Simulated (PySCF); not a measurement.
# CH3F3Si (SMILES C[Si](F)(F)F): B3LYP/6-31G(d) (spherical functions)

Aim: the energy change on altering one bond length of CH3F3Si at B3LYP/6-31G* (spherical functions), from 2 runs. The job is set up through a Python script.

Program for the calculation: PySCF 2.14.0.

1 further run of the same task is left out (set aside as unsound or not needed).

**1. Starting point**

CH3F3Si has 8 atoms, charge 0, and is taken as a singlet. As SMILES, `C[Si](F)(F)F`. The shape is that of a PBE0-D4/def2-TZVP optimisation.

Bond lengths: C1–Si2 1.828 Å, Si2–F3 1.579 Å, Si2–F4 1.579 Å, Si2–F5 1.579 Å, C1–H6 1.092 Å, C1–H7 1.092 Å, C1–H8 1.092 Å. Some angles: C1–Si2–F3 111.8°, C1–Si2–F4 111.8°, C1–Si2–F5 111.8°, F3–Si2–F4 107.1°, F3–Si2–F5 107.1°, F4–Si2–F5 107.1°, Si2–C1–H6 110.5°, Si2–C1–H7 110.5°, Si2–C1–H8 110.5°, H6–C1–H7 108.4°.

**2. The energy at B3LYP/6-31G(d) (spherical functions)**

File geometry.xyz:

```xyz
8
CH3F3Si
C     -0.805300    -0.182700     0.524000
Si     0.702800     0.141500    -0.456400
F      1.973400    -0.547200     0.179200
F      0.569400    -0.403000    -1.932400
F      1.014000     1.686000    -0.557800
H     -1.002200    -1.255200     0.579500
H     -0.690300     0.199900     1.540100
H     -1.669800     0.303700     0.067900
```

File input.py:

```python
from pyscf import gto, dft

mol = gto.M(
    atom='geometry.xyz',
    verbose=4,
    spin=0,
    max_memory=1860,
    charge=0,
    basis='6-31g*',
)

mf = dft.RKS(mol)
mf.xc = 'b3lyp'
mf.grids.level = 5
mf.conv_tol = 1e-10
mf.kernel()
if not mf.converged:
    mf = mf.newton().run(mf.mo_coeff, mf.mo_occ)

etot = mf.e_tot
print('E(%s) = %.9f' % ('B3LYP', etot))
```

Command:

```console
$ OMP_NUM_THREADS=1 python input.py
```

The program printed:

```text
PySCF version 2.14.0

[INPUT] num. atoms = 8
[INPUT] num. electrons = 50
[INPUT] charge = 0
[INPUT] spin (= nelec alpha-beta = 2S) = 0
[INPUT] symmetry False subgroup None
[INPUT] Mole.unit = angstrom
[INPUT] Symbol           X                Y                Z      unit          X                Y                Z       unit  Magmom
[INPUT]  1 C     -0.805300000000  -0.182700000000   0.524000000000 AA   -1.521796448112  -0.345252962958   0.990216489272 Bohr   0.0
[INPUT]  2 Si     0.702800000000   0.141500000000  -0.456400000000 AA    1.328099520344   0.267396246626  -0.862471003251 Bohr   0.0
[INPUT]  3 F      1.973400000000  -0.547200000000   0.179200000000 AA    3.729185534217  -1.034058135362   0.338638921522 Bohr   0.0
[INPUT]  4 F      0.569400000000  -0.403000000000  -1.932400000000 AA    1.076010055327  -0.761559628200  -3.651706763110 Bohr   0.0
[INPUT]  5 F      1.014000000000   1.686000000000  -0.557800000000 AA    1.916182290309   3.186078246017  -1.054089232282 Bohr   0.0
[INPUT]  6 H     -1.002200000000  -1.255200000000   0.579500000000 AA   -1.893883522039  -2.371984231554   1.095096289185 Bohr   0.0
[INPUT]  7 H     -0.690300000000   0.199900000000   1.540100000000 AA   -1.304477943787   0.377756252301   2.910367204443 Bohr   0.0
[INPUT]  8 H     -1.669800000000   0.303700000000   0.067900000000 AA   -3.155464682799   0.573909824030   0.128312403858 Bohr   0.0

nuclear repulsion = 263.834403655434
number of shells = 38
number of NR pGTOs = 171
number of NR cGTOs = 80
basis = 6-31g*
ecp = {}

******** <class 'pyscf.dft.rks.RKS'> ********
method = RKS
initial guess = minao
damping factor = 0
level_shift factor = 0
DIIS = <class 'pyscf.scf.diis.CDIIS'>
diis_start_cycle = 1
diis_space = 8
diis_damp = 0
SCF conv_tol = 1e-10
SCF conv_tol_grad = None
SCF max_cycles = 50
direct_scf = True
direct_scf_tol = 1e-13
XC library pyscf.dft.libxc version 7.0.0
    S. Lehtola, C. Steigemann, M. J.T. Oliveira, and M. A.L. Marques.,  SoftwareX 7, 1–5 (2018)
XC functionals = b3lyp
    P. J. Stephens, F. J. Devlin, C. F. Chabalowski, and M. J. Frisch.,  J. Phys. Chem. 98, 11623 (1994)
radial grids:
    Treutler-Ahlrichs [JCP 102, 346 (1995); DOI:10.1063/1.469408] (M4) radial grids

becke partition: Becke, JCP 88, 2547 (1988); DOI:10.1063/1.454033
pruning grids: <function nwchem_prune>
grids dens level: 5
symmetrized grids: False
atomic radii adjust function: <function treutler_atomic_radii_adjust>
small_rho_cutoff = 0
Set gradient conv threshold to 1e-05
Initial guess from minao.
tot grids = 288784
init E= -629.471024370049
  HOMO = -0.406753631499547  LUMO = -0.00899759115435028  gap/eV = 10.82349
cycle= 1 E= -628.977095261308  delta_E= 0.494  |g|= 0.96  |ddm|= 2.54
  HOMO = -0.289336822024737  LUMO = 0.0658841061329563  gap/eV = 9.66605
cycle= 2 E= -628.825419061711  delta_E= 0.152  |g|= 1.39  |ddm|= 1.46
  HOMO = -0.35527640571293  LUMO = 0.0524223485409303  gap/eV = 11.09405
cycle= 3 E= -629.13039459565  delta_E= -0.305  |g|= 0.0796  |ddm|= 0.858
  HOMO = -0.367159935683484  LUMO = 0.0491145642543458  gap/eV = 11.32741
cycle= 4 E= -629.131826625922  delta_E= -0.00143  |g|= 0.0215  |ddm|= 0.0778
  HOMO = -0.364110024886191  LUMO = 0.0503063356453586  gap/eV = 11.27684
cycle= 5 E= -629.131944805314  delta_E= -0.000118  |g|= 0.000884  |ddm|= 0.0178
  HOMO = -0.3640772813447  LUMO = 0.0503102391371324  gap/eV = 11.27606
cycle= 6 E= -629.131944998797  delta_E= -1.93e-07  |g|= 0.000171  |ddm|= 0.000974
  HOMO = -0.364108857971423  LUMO = 0.0502945836005448  gap/eV = 11.27649
cycle= 7 E= -629.131945006594  delta_E= -7.8e-09  |g|= 4.12e-05  |ddm|= 0.000239
  HOMO = -0.36410295795469  LUMO = 0.0502986064367823  gap/eV = 11.27644
cycle= 8 E= -629.13194500698  delta_E= -3.86e-10  |g|= 8.29e-06  |ddm|= 4.88e-05
  HOMO = -0.364103888138815  LUMO = 0.0502980004899931  gap/eV = 11.27645
cycle= 9 E= -629.131945006985  delta_E= -4.77e-12  |g|= 4.53e-06  |ddm|= 7.98e-06
  HOMO = -0.364103965535074  LUMO = 0.0502979644239461  gap/eV = 11.27645
Extra cycle  E= -629.131945006985  delta_E= -2.27e-13  |g|= 6.96e-06  |ddm|= 6.55e-06
converged SCF energy = -629.131945006985
E(B3LYP) = -629.131945007
```

Wall time 17 s (1 thread of Intel Xeon Platinum 8259CL at 2.50GHz (Skylake/Cascade Lake), shared host); peak memory 0.41 GiB.

**3. The distorted shape, same level**

File start.xyz:

```xyz
8

C     -1.821778     0.368259     0.015521
Si    -0.313678     0.692459    -0.964879
F      1.973400    -0.547200     0.179200
F     -0.447078     0.147959    -2.440879
F     -0.002478     2.236959    -1.066279
H     -2.018678    -0.704241     0.071021
H     -1.706778     0.750859     1.031621
H     -2.686278     0.854659    -0.440579
```

File calc.py:

```python
from pyscf import gto, dft

mol = gto.M(
    atom='start.xyz',
    verbose=3,
    charge=0,
    spin=0,
    basis='6-31g*',
    max_memory=1860,
)

ks = dft.RKS(mol, xc='b3lyp')
ks.grids.level = 5
ks.conv_tol = 1e-10
ks.kernel()
if not ks.converged:
    ks = ks.newton().run(ks.mo_coeff, ks.mo_occ)

etot = ks.e_tot
print(f'total energy: {etot:.8f} hartree')
```

Command:

```console
$ OMP_NUM_THREADS=1 python calc.py
```

The program printed:

```text
converged SCF energy = -628.935018688731
total energy: -628.93501869 hartree
```

It took 25 s on 1 thread of Intel Xeon Platinum 8259CL at 2.50GHz (Skylake/Cascade Lake), shared host; peak memory 0.41 GiB.

**4. What came out**

At B3LYP/6-31G* (spherical functions):

| quantity | value |
| --- | --- |
| first shape: total energy | -629.13195 Eh |
| first shape: dipole moment | 2.30 D |
| first shape: HOMO energy | -9.91 eV |
| first shape: LUMO energy | 1.37 eV |
| first shape: HOMO–LUMO gap | 11.28 eV |
| distorted shape: total energy | -628.93502 Eh |
| distorted shape: dipole moment | 6.05 D |
| distorted shape: HOMO energy | -7.14 eV |
| distorted shape: LUMO energy | -3.71 eV |
| distorted shape: HOMO–LUMO gap | 3.43 eV |
| energy change with the Si2–F3 bond stretched from 1.579 to 2.842 Å | 5.359 eV |

What this shows: One bond (distorted shape) is far stretched, which a spin-restricted single reference describes badly; a broken-symmetry solution may lie lower. With the Si2–F3 bond stretched from 1.579 to 2.842 Å the energy rises by 5.36 eV (124 kcal/mol). The first shape isn't relaxed at this level, so the change isn't measured from a minimum. A restricted reference can't describe the breaking bond well at this length. Mulliken charges (first shape) run from -0.71 on C1 to +1.26 on Si2. Mulliken charges (distorted shape) run from -0.70 on C1 to +1.14 on Si2.
